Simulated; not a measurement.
**H₂ on a Ta(111) slab cut from the Im-3m phase: a line through an energy map**

Aim: follow the energy of H₂ on a Ta(111) slab cut from the Im-3m phase (6 atoms of substrate and one adsorbate in a 1 × 1 cell) along one coordinate, distance H7-H8, with the other held at height of the H2 axis above the plane of Ta6 = 1.73 Å.

Computed with an electronic-structure code (DFT PBE, scalar-relativistic, plane waves, PAW, unless a step's input says otherwise).

12 further runs of the same task are left out: 1 that didn't finish, 11 set aside as unsound or not needed. Runs told in other sessions of the task aren't counted.

**1. The structure to begin with**

It takes space group Cm (No. 8, monoclinic). The conventional cell has a = 8.130 Å, b = 4.694 Å, c = 22.488 Å, α = 90.00°, β = 90.00°, γ = 90.00°. Around Ta (site symmetry m) lie 4 Ta at 2.80 to 2.87 Å. Around Ta (site symmetry m) lie 7 Ta at 2.68 to 2.87 Å. Around Ta (site symmetry m) lie 7 Ta at 2.57 to 2.87 Å. Around Ta (site symmetry m) lie 13 Ta at 2.80 to 3.28 Å. Around Ta (site symmetry m) lie 7 Ta at 2.68 to 2.84 Å. Around Ta (site symmetry m) lie 2 H at 1.76 Å. Around H (site symmetry 1) lie 1 H at 0.65 Å.

Coordinates:

```
CELL_PARAMETERS angstrom
4.69373 0.00000 0.00000
-2.34686 4.06489 0.00000
0.00000 0.00000 22.48819
ATOMIC_POSITIONS crystal
Ta 0.66667 0.33333 0.17787
Ta 0.33333 0.66667 0.22048
Ta 0.00000 0.00000 0.26308
Ta 0.66667 0.33333 0.30237
Ta 0.33333 0.66667 0.33951
Ta 0.00000 0.00000 0.37745
H 0.93076 0.00000 0.45438
H 0.06924 0.00000 0.45438
```

This is the geometry of the first run shown, built on a cell relaxed beforehand with the same method.

**2. What is varied**

Atoms count from 1 in the order of the input.

H2 lies flat over one site of a rigid substrate while its bond length and height are varied.

- distance H7-H8: 8 values from 0.650 to 2.650 Å
- height of the H2 axis above the plane of Ta6: 9 values from 0.45 to 3.60 Å

Nothing else is relaxed. Points are written as (first, second).

**3. Point (0.650 Å, 1.73 Å)**

The cell repeats along c, and a dipole correction in the vacuum removes the field between the copies.

File input.yaml:

```yaml
crystal:
  lattice:
    - [4.6937283337, 0.0, 0.0]
    - [-2.3468641669, 4.0648879755, 0.0]
    - [0.0, 0.0, 22.4881920917]
  atoms:
    - { symbol: Ta, position: [0.6666666667, 0.3333333333, 0.1778711238] }
    - { symbol: Ta, position: [0.3333333333, 0.6666666667, 0.2204758507] }
    - { symbol: Ta, position: [0.0, 0.0, 0.2630805777] }
    - { symbol: Ta, position: [0.6666666667, 0.3333333333, 0.3023661487] }
    - { symbol: Ta, position: [0.3333333333, 0.6666666667, 0.3395087724] }
    - { symbol: Ta, position: [0.0, 0.0, 0.3774510666] }
    - { symbol: H, position: [-0.0692413316, 0.0, 0.4543803277] }
    - { symbol: H, position: [0.0692413316, 0.0, 0.4543803277] }
basis:
  ecutwfc: 420
kpoints:
  mp_grid: { grid: [6, 6, 1] }
hamiltonian:
  xc: pbe
  pseudopotentials: { kind: paw, paw: { folder: soft_1 } }
scf:
  occupations: { method: gaussian, width: 0.1 }
output:
  forces: true
  eigenvalues: true
  write_density: true
  write_potential: true
  elf: true
  volumetric_format: npy
efield:
  axis: 3
  dipole_correction: true
  ramp_width: 0.04
```

Run with:

```bash
> dft run input.yaml --threads 1 --pin off --max-ram 3072MiB --backend cpu --events-out ev --progress --plain --runs-dir out
```

The program printed:

```text
Warning: RAYON_NUM_THREADS=1 ignored (pool sized by the plan → 1); use --threads N
Engine: dft, x86_64-unknown-linux-gnu
Pseudopotentials: kind: paw
Pseudopotential: Ta, paw, valence charge 13, recommended cutoff 420 eV (normal), <dir>
Pseudopotential: H, paw, valence charge 1, recommended cutoff 420 eV (normal), <dir>
Functional definition: PBE
  parameter kappa = 0.804
  parameter beta = 0.06672455060314922
  exchange = pbe_x(kappa = kappa, mu = beta*pi^2/3)
  correlation = pbe_c(beta = beta)
Crystal: 8 atoms, lattice volume = 429.063 Å³
Basis set: ecut = 420 eV, 8337 PW (Γ), exchange–correlation on 64×64×320 points (8 copies of the dense FFT grid, shifted against one another)
Bands: 48, of which v1, the nominal top of the filled ones, is band 40 counted from 1 (39 counted from 0)
Symmetry: 2 space group operations
Space group: Cm (ITA 8), of the structure as read, at distance tolerance 7.5e-5 Å
k-points: 13 of 36 (time reversal used)
Non-local potential: Ta, projectors of the file, l = 0: 3, l = 1: 2, l = 2: 2, l = 3: 1
Non-local potential: H, projectors of the file, l = 0: 2, l = 1: 1
PAW form: soft (Blöchl's): semilocal exchange-correlation on the pseudo side does not see the compensation charge
PAW one-centre angular grid: Ta, 590 points (default); XC on 64 Gauss nodes
PAW one-centre angular grid: H, 110 points (default); XC on 64 Gauss nodes
Initial density: superposition of atomic densities (neutral atoms: chi_scale 0, normalization atom)
Initial wavefunctions: pseudopotential atomic-orbital guess
Functional: x = pbe(κ = 0.804, μ = 0.2195149727645171), c = pbe(β = 0.06672455060314922)
SCF iter   1: F=—  HF=-59629.445932 eV  |F-HF|=—  |Δ(HF+E_count)|=         —  Δρ=4.40e-2  dr2=5.07e1  ethr=3.10e-3  p=-0.000 e·Å  D=-6.38e-7 V/Å  ΔV_dip=0.00 eV  dr2_dipole=2.27e0  V_vac-E_F(+/−)=7.02/7.02 eV  ⟨swp⟩=9.0  Hψ=3042  notcnv=0
efield: sawtooth ramp at fractional position 0.7961 (placed from the atoms, in the widest stretch of the axis that holds none; the zero of the levels goes with the place), width 0.0400; the density the first Hamiltonian is built on has a dipole p = -0.000 e·Å; the dipole correction subtracts the counter field D = -6.38e-7 V/Å, which shifts the + side's vacuum level by +0.00 eV against the − side's; the planar-averaged density in the ramp window peaks in size at 1.5e-6 e/Å³
preconditioner: auto → LDOS  [metal: Δε(μ)=0.068 eV  Ē_g=4.493 eV  σ=0.100 eV  W_gap=0.34  n_scr=68 (ndim 8)  ℏωp=10.1 eV  f_vac=0.604  D(μ)=4.36/eV (n_scr^D=8)  β→1.0]
SCF iter   2: F=—  HF=-59632.496785 eV  |F-HF|=—  |Δ(HF+E_count)|=    3.05e0  Δρ=6.48e-2  dr2=1.55e2  ethr=3.10e-3  p=-0.187 e·Å  D=-7.90e-2 V/Å  ΔV_dip=1.78 eV  dr2_dipole=8.64e0  V_vac-E_F(+/−)=2.34/0.56 eV  ⟨swp⟩=10.2  Hψ=2693  notcnv=0  defer=21  recentre
SCF iter   3: F=—  HF=-59624.601437 eV  |F-HF|=—  |Δ(HF+E_count)|=    7.90e0  Δρ=1.96e-2  dr2=1.19e1  ethr=3.10e-3  p=0.021 e·Å  D=8.80e-3 V/Å  ΔV_dip=-0.20 eV  dr2_dipole=3.96e-1  V_vac-E_F(+/−)=5.29/5.49 eV  ⟨swp⟩=6.2  Hψ=1979  notcnv=0  defer=21
SCF iter   4: F=—  HF=-59623.299690 eV  |F-HF|=—  |Δ(HF+E_count)|=    1.30e0  Δρ=3.95e-3  dr2=1.23e-1  ethr=3.10e-3  p=0.029 e·Å  D=1.23e-2 V/Å  ΔV_dip=-0.28 eV  dr2_dipole=9.67e-3  V_vac-E_F(+/−)=3.47/3.75 eV  ⟨swp⟩=4.2  Hψ=1115  notcnv=0  defer=21
SCF iter   5: F=—  HF=-59623.294658 eV  |F-HF|=—  |Δ(HF+E_count)|=   5.03e-3  Δρ=1.51e-3  dr2=2.88e-2  ethr=1.53e-4  p=0.040 e·Å  D=1.71e-2 V/Å  ΔV_dip=-0.38 eV  dr2_dipole=8.05e-3  V_vac-E_F(+/−)=3.24/3.63 eV  ⟨swp⟩=3.1  Hψ=1290  notcnv=0  defer=20
SCF iter   6: F=—  HF=-59623.294928 eV  |F-HF|=—  |Δ(HF+E_count)|=   2.70e-4  Δρ=5.05e-4  dr2=4.54e-3  ethr=3.60e-5  p=0.025 e·Å  D=1.05e-2 V/Å  ΔV_dip=-0.24 eV  dr2_dipole=6.71e-4  V_vac-E_F(+/−)=3.25/3.49 eV  ⟨swp⟩=2.0  Hψ=758  notcnv=0  defer=20
SCF iter   7: F=—  HF=-59623.295307 eV  |F-HF|=—  |Δ(HF+E_count)|=   3.79e-4  Δρ=1.56e-4  dr2=5.73e-4  ethr=5.68e-6  p=0.025 e·Å  D=1.05e-2 V/Å  ΔV_dip=-0.24 eV  dr2_dipole=1.09e-4  V_vac-E_F(+/−)=3.23/3.47 eV  ⟨swp⟩=2.0  Hψ=687  notcnv=0  defer=20
SCF iter   8: F=—  HF=-59623.295358 eV  |F-HF|=—  |Δ(HF+E_count)|=   5.04e-5  Δρ=4.59e-5  dr2=1.66e-5  ethr=7.16e-7  p=0.024 e·Å  D=9.98e-3 V/Å  ΔV_dip=-0.22 eV  dr2_dipole=1.36e-7  V_vac-E_F(+/−)=3.23/3.45 eV  ⟨swp⟩=2.0  Hψ=774  notcnv=0  defer=20
SCF iter   9: F=—  HF=-59623.295448 eV  |F-HF|=—  |Δ(HF+E_count)|=   8.99e-5  Δρ=1.29e-5  dr2=1.50e-6  ethr=2.08e-8  p=0.023 e·Å  D=9.79e-3 V/Å  ΔV_dip=-0.22 eV  dr2_dipole=5.11e-8  V_vac-E_F(+/−)=3.23/3.45 eV  ⟨swp⟩=2.5  Hψ=899  notcnv=0  defer=20
SCF iter  10: F=—  HF=-59623.295449 eV  |F-HF|=—  |Δ(HF+E_count)|=   7.10e-7  Δρ=4.58e-6  dr2=1.98e-7  ethr=1.88e-9  p=0.023 e·Å  D=9.74e-3 V/Å  ΔV_dip=-0.22 eV  dr2_dipole=3.64e-10  V_vac-E_F(+/−)=3.23/3.45 eV  ⟨swp⟩=2.7  Hψ=1082  notcnv=0  defer=20
SCF iter  11: F=-59623.295449 eV  HF=-59623.295449 eV  |F-HF|=3.01e-8  |Δ(HF+E_count)|=   1.16e-7  Δρ=1.36e-6  dr2=1.03e-8  ethr=1.25e-10  p=0.023 e·Å  D=9.72e-3 V/Å  ΔV_dip=-0.22 eV  dr2_dipole=9.43e-11  V_vac-E_F(+/−)=3.23/3.45 eV  ⟨swp⟩=26.8  Hψ=5572  notcnv=0
SCF 1 converged in 11 iterations: F = -59623.295449 eV  dr2 = 1.03e-8
WARN: The input density's exchange-correlation potential varies sharply where the density is thin. Do not read a vacuum level from v_tot or v_xc, or from such a field of the output density. On a cell that repeats whose density bears no net charge and no dipole along the vacuum's axis use v_es (v_loc + v_h of the components); under efield.dipole_correction with no amplitude use v_es + v_field, which holds any external_charges[].barrier, or the levels of the report's work_function block, which leave it out; under a non-zero efield.amplitude the vacuum is tilted and has no level; on a cell that repeats and bears such a dipole with no correction it is tilted too, and efield.dipole_correction with no amplitude gives each side of its ramp a level where efield: is served; in a cell that repeats whose density bears a net charge (total_charge, or a fill off its count) it is curved and has none; of a slab under crystal.periodic whose density bears no net charge use v_es, which has a level on each side, short of where the two are joined; of another it falls or rises all the way out and has none; of a slab beside external_charges read slab_vacuum_level instead, which it has where they leave it neutral. The grid or the basis barely resolves most such structure, and the values can differ between equally converged runs; as a rule a tighter scf.convergence.dr2_threshold does not remove it. Where the density itself ripples (under the LDA too) a higher basis.ecutwfc lessens it. The files hold the spikes' plane waves up to the density's cutoff. Files: v_tot and the like, and their columns of v_z.tsv (output.write_potential); v_xc and the like, and their columns of v_comp_z.tsv (output.write_potential_components); where files of the output density stand in their place, no point of their own thin density is over the threshold below, and this is of outcome.potential() and, of a run that writes arrays (npy), the arrays of these names. Measured: with its Gaussian average of σ = 0.25 Å subtracted twice, the exchange-correlation potential is over 0.1 eV at 8 of the grid points where the equally averaged density (valence and model cores) is under 1e-3 e/Å³, and 0.106 eV at the most among them, at an averaged density of 3.6e-7 e/Å³. See output.write_potential in the manual, Limitations
SCF converged after 11 iterations
Free energy (F): -59623.295449 eV
Harris-Foulkes:  -59623.295449 eV  (|F-HF|=3.01e-8)
Internal energy: -59623.271772 eV  (E = F + TS)
E sigma→0 (E₀):  -59623.283610 eV
Entropy (-TS):   -0.023677 eV (-2.960 meV/atom)
Fermi energy:    2.361106 eV
Dipole field:    D = 0.009713 V/Å  (p = 0.023031 e·Å, saw-weighted, corrected)
Work function:   Φ+ = 3.2278 eV   Φ− = 3.4463 eV
Levels:          The Fermi level and band energies are counted from a zero that moves with the ramp; work functions are not
--- Per-component energies (eV) ---
  E_band       = -1924.615143
  E_kinetic    = 2386.512186
  E_local      = -66662.755537  (includes V_loc(G=0)·N_el)
  E_nonlocal   = -63.872232
  E_hartree    = 32225.419246
  E_xc         = -1939.257277
  E_vxc        = -1416.577043  (∫ρ·V_xc dr)
  E_paw        = -49828.766630  (= ΣΔE_a)
  E_vpaw       = -619.304691  (= ΣTr[D̂ρ^β])
  E_aug_tail   = -0.002080  (compensation charges beyond the density's cutoff)
  E_efield     = 0.000112  (sawtooth field / dipole correction)
  E_vefield    = 0.553178  (∫n·V_field dr)
  E_ewald      = 24259.450440
  E_smearing   = -0.023677  (= −TS)
  E_closure    = -0.000000  (closes the sum)
  Σ components = -59623.295449   (vs F -59623.295449, Δ=0.00e0)
--- Forces (eV/Å), atoms counted from 1 ---
  atom   1  Ta    -0.00000000     0.02012094     1.80880298
  atom   2  Ta    -0.00000000     0.01702827    -0.17376278
  atom   3  Ta     0.00000000    -0.05925509    -2.79923338
  atom   4  Ta    -0.00000000     0.04153722    -0.11828248
  atom   5  Ta    -0.00000000     0.04519136     0.59545040
  atom   6  Ta    -0.00000000     0.02352916    -3.71599996
  atom   7  H     -6.39392055    -0.04407682     2.20153806
  atom   8  H      6.39392055    -0.04407682     2.20153806
  max |Σ_I F_I| component: 5.09e-5 eV/Å
--- Band table (eV; the first three rows and the last of 13) ---
  k-point 0: bands = ["-65.5696", "-65.1669", "-65.0741", "-64.9913", "-64.7538", "-64.6893", "-32.3736", "-32.2995", "-32.0010", "-31.9939", "-31.8601", "-31.8551", "-31.7825", "-31.7583", "-31.6821", "-31.5021", "-31.4986", "-31.4942", "-31.2904", "-31.0715", "-31.0696", "-30.9688", "-30.9674", "-30.9585", "-8.5345", "-4.6527", "-2.0301", "-1.0844", "-1.0685", "0.4192", "0.4329", "0.4568", "0.7614", "1.0101", "1.0108", "1.1863", "1.5276", "1.5326", "2.0261", "2.0335", "2.5329", "2.6597", "2.6626", "3.6394", "3.6638", "4.3914", "4.6722", "4.6743"]
  k-point 1: bands = ["-65.5693", "-65.1643", "-65.0715", "-64.9937", "-64.7559", "-64.6905", "-32.3831", "-32.3076", "-32.0358", "-32.0150", "-31.9135", "-31.8933", "-31.7343", "-31.6872", "-31.6614", "-31.5168", "-31.4709", "-31.4247", "-31.2910", "-31.0829", "-31.0671", "-31.0239", "-30.9674", "-30.9502", "-8.5199", "-4.2839", "-1.8785", "-0.9496", "-0.8746", "-0.1217", "-0.0034", "0.4220", "0.5785", "0.9018", "1.0551", "1.5591", "1.6270", "1.6536", "2.1482", "2.1917", "2.6623", "2.6983", "2.9982", "3.5560", "3.5952", "4.1639", "4.5021", "4.5730"]
  k-point 2: bands = ["-65.5687", "-65.1594", "-65.0650", "-64.9996", "-64.7601", "-64.6929", "-32.4049", "-32.3268", "-32.1132", "-32.0020", "-31.9484", "-31.8963", "-31.7530", "-31.6354", "-31.5863", "-31.4894", "-31.4099", "-31.3859", "-31.2957", "-31.1514", "-31.0654", "-31.0592", "-30.9638", "-30.9361", "-8.4920", "-3.2850", "-1.5835", "-1.1062", "-0.6582", "-0.3210", "-0.2984", "0.5217", "0.5446", "0.6793", "1.0284", "1.4191", "1.5608", "1.6479", "2.2020", "2.2837", "2.7378", "2.9683", "3.0368", "3.4774", "3.4777", "4.0547", "4.3178", "4.8002"]
  k-point 12: bands = ["-65.5683", "-65.1571", "-65.0607", "-65.0032", "-64.7624", "-64.6942", "-32.4169", "-32.3431", "-32.0952", "-31.9945", "-31.9725", "-31.8745", "-31.7614", "-31.6880", "-31.5701", "-31.4873", "-31.3964", "-31.3347", "-31.3278", "-31.1172", "-31.0765", "-31.0486", "-30.9928", "-30.9236", "-8.4734", "-2.4949", "-1.4961", "-1.3173", "-1.0525", "-0.3579", "-0.1083", "0.5386", "0.6668", "1.0206", "1.2354", "1.3918", "1.4350", "1.7021", "1.9550", "2.1583", "2.4926", "2.7352", "3.0707", "3.2266", "3.6159", "3.8633", "4.0824", "4.3918"]
```

Run time: 20 s. Hardware: 1 thread of Intel Xeon 6975P-C (Granite Rapids), shared host; peak memory 0.64 GiB.

From the log: work function 3.23 eV (top face), 3.45 eV (bottom face); dipole along +c 0.023 e·Å per cell.

Plane-averaged electrostatic potential energy of an electron across the slab, counted from the Fermi level:

z (Å), V (eV) and a bar:
```
     0.00       3.44 ##############################
     0.28       3.44 ##############################
     0.56       3.44 ##############################
     0.84       3.43 ##############################
     1.41       3.38 ##############################
     1.69       3.32 ##############################
     1.97       3.20 ##############################
     2.25       2.99 #############################
     2.53       2.59 ############################
     2.81       1.84 ###########################
     3.37      -2.07 ###################
     3.65      -4.89 #############
     3.94      -7.15 #########
     4.22      -8.76 #####
     4.50      -9.60 ####
     4.78      -9.52 ####
     5.34      -9.80 ###
     5.62      -9.89 ###
     5.90      -9.99 ###
     6.18     -10.69 #
     6.47     -11.01 #
     6.75     -10.89 #
     7.31     -11.41 
     7.59     -11.08 #
     7.87     -11.06 #
     8.15     -10.55 ##
     8.43      -8.83 #####
     8.71      -6.33 ##########
     9.28      -0.45 ######################
     9.56       1.34 ##########################
     9.84       1.68 ##########################
    10.12       0.77 #########################
    10.40       1.18 #########################
    10.68       2.49 ############################
    11.24       3.10 #############################
    11.53       3.17 #############################
    11.81       3.20 ##############################
    12.09       3.21 ##############################
    12.37       3.22 ##############################
    12.65       3.22 ##############################
    13.21       3.23 ##############################
    13.49       3.23 ##############################
    13.77       3.23 ##############################
    14.06       3.23 ##############################
    14.34       3.23 ##############################
    14.62       3.23 ##############################
    15.18       3.23 ##############################
    15.46       3.23 ##############################
    15.74       3.23 ##############################
    16.02       3.23 ##############################
```

The maps below are laid out on this run's own conventional cell (a, b, c = 8.130, 4.694, 22.488 Å).

Density in a lattice plane of the grid's cell (edges 4.69 and 22.49 Å, at 0.000 of the third edge), which holds Ta and H.

Values in e/Å³, 12 rows by 6 columns:
```
0.00 0.00 0.00 0.00 0.00 0.00
0.00 0.00 0.00 0.00 0.00 0.00
0.00 0.00 0.00 0.00 0.00 0.00
0.00 0.00 0.00 0.00 0.00 0.00
0.00 0.00 0.00 0.00 0.00 0.00
0.05 0.02 0.00 0.00 0.00 0.02
1.32 0.32 0.07 0.05 0.07 0.32
0.67 0.36 0.27 0.31 0.27 0.36
4.36 1.29 0.25 0.23 0.25 1.29
0.05 0.06 0.14 0.23 0.14 0.06
0.00 0.00 0.01 0.01 0.01 0.00
0.00 0.00 0.00 0.00 0.00 0.00
```
Columns run along the first of these edges and rows up along the second, over one cell in 6 and 12 even steps from the bottom left corner. Atoms in the plane (fractional): Ta at (0.00, 0.26), Ta at (0.00, 0.38), H at (0.07, 0.45), H at (0.93, 0.45).

ELF in the same plane.

Values, 12 rows by 6 columns:
```
0.00 0.00 0.00 0.00 0.00 0.00
0.00 0.00 0.00 0.00 0.00 0.00
0.00 0.00 0.00 0.00 0.00 0.00
0.00 0.00 0.00 0.00 0.00 0.00
0.00 0.00 0.00 0.00 0.00 0.00
0.87 0.47 0.03 0.02 0.03 0.47
0.39 0.18 0.31 0.37 0.31 0.18
0.24 0.34 0.51 0.32 0.51 0.34
0.37 0.53 0.47 0.34 0.47 0.53
0.21 0.32 0.39 0.36 0.39 0.32
0.02 0.03 0.07 0.09 0.07 0.03
0.00 0.00 0.00 0.00 0.00 0.00
```
Columns run along the first of these edges and rows up along the second, over one cell in 6 and 12 even steps from the bottom left corner. Atoms in the plane (fractional): Ta at (0.00, 0.26), Ta at (0.00, 0.38), H at (0.07, 0.45), H at (0.93, 0.45).

Both are smooth fields of the valence electrons: close to the nuclei they are not physical.

Outside the cores ELF peaks at 1.00 at H; 0.61 between the atoms, 1.6 Å from Ta; 0.49 outside the outer layer, 1.9 Å from Ta.

**4. The run at (0.750 Å, 1.73 Å)**

input.yaml: that of step 3 with these lines changed.

```diff
@@ -12,4 +12,4 @@
     - { symbol: Ta, position: [0.0, 0.0, 0.3774510666] }
-    - { symbol: H, position: [-0.0692413316, 0.0, 0.4543803277] }
-    - { symbol: H, position: [0.0692413316, 0.0, 0.4543803277] }
+    - { symbol: H, position: [-0.0798938442, 0.0, 0.4543803277] }
+    - { symbol: H, position: [0.0798938442, 0.0, 0.4543803277] }
 basis:
@@ -26,6 +26,2 @@
   eigenvalues: true
-  write_density: true
-  write_potential: true
-  elf: true
-  volumetric_format: npy
 efield:
```

Run with:

```bash
> dft run input.yaml --threads 1 --pin off --max-ram 3072MiB --backend cpu --events-out ev --progress --plain --runs-dir out
```

The program printed, shortened:

```text
[...]
SCF converged after 10 iterations
Free energy (F): -59623.695792 eV
[...]
E sigma→0 (E₀):  -59623.682851 eV
Entropy (-TS):   -0.025882 eV (-3.235 meV/atom)
Fermi energy:    2.290944 eV
Dipole field:    D = 0.001412 V/Å  (p = 0.003349 e·Å, saw-weighted, corrected)
Work function:   Φ+ = 3.4147 eV   Φ− = 3.4464 eV
Levels:          The Fermi level and band energies are counted from a zero that moves with the ramp; work functions are not
[...]
--- Forces (eV/Å), atoms counted from 1 ---
  atom   1  Ta    -0.00000000     0.02502217     1.80073375
  atom   2  Ta    -0.00000000     0.02024525    -0.16809594
  atom   3  Ta     0.00000000    -0.07500827    -2.84536598
  atom   4  Ta    -0.00000000     0.06363717    -0.12389707
  atom   5  Ta    -0.00000000     0.04939900     0.61453114
  atom   6  Ta    -0.00000000     0.04005596    -3.33945314
  atom   7  H     -2.12041908    -0.06168347     2.03082824
  atom   8  H      2.12041908    -0.06168347     2.03082824
[...]
--- Band table (eV; the first three rows and the last of 13) ---
[...]
```

Run time: 16 s. Hardware: 1 thread of Intel Xeon 6975P-C (Granite Rapids), shared host; peak memory 0.63 GiB.

From the log: work function 3.41 eV (top face), 3.45 eV (bottom face).

(Part 1 of 2 ends here.)
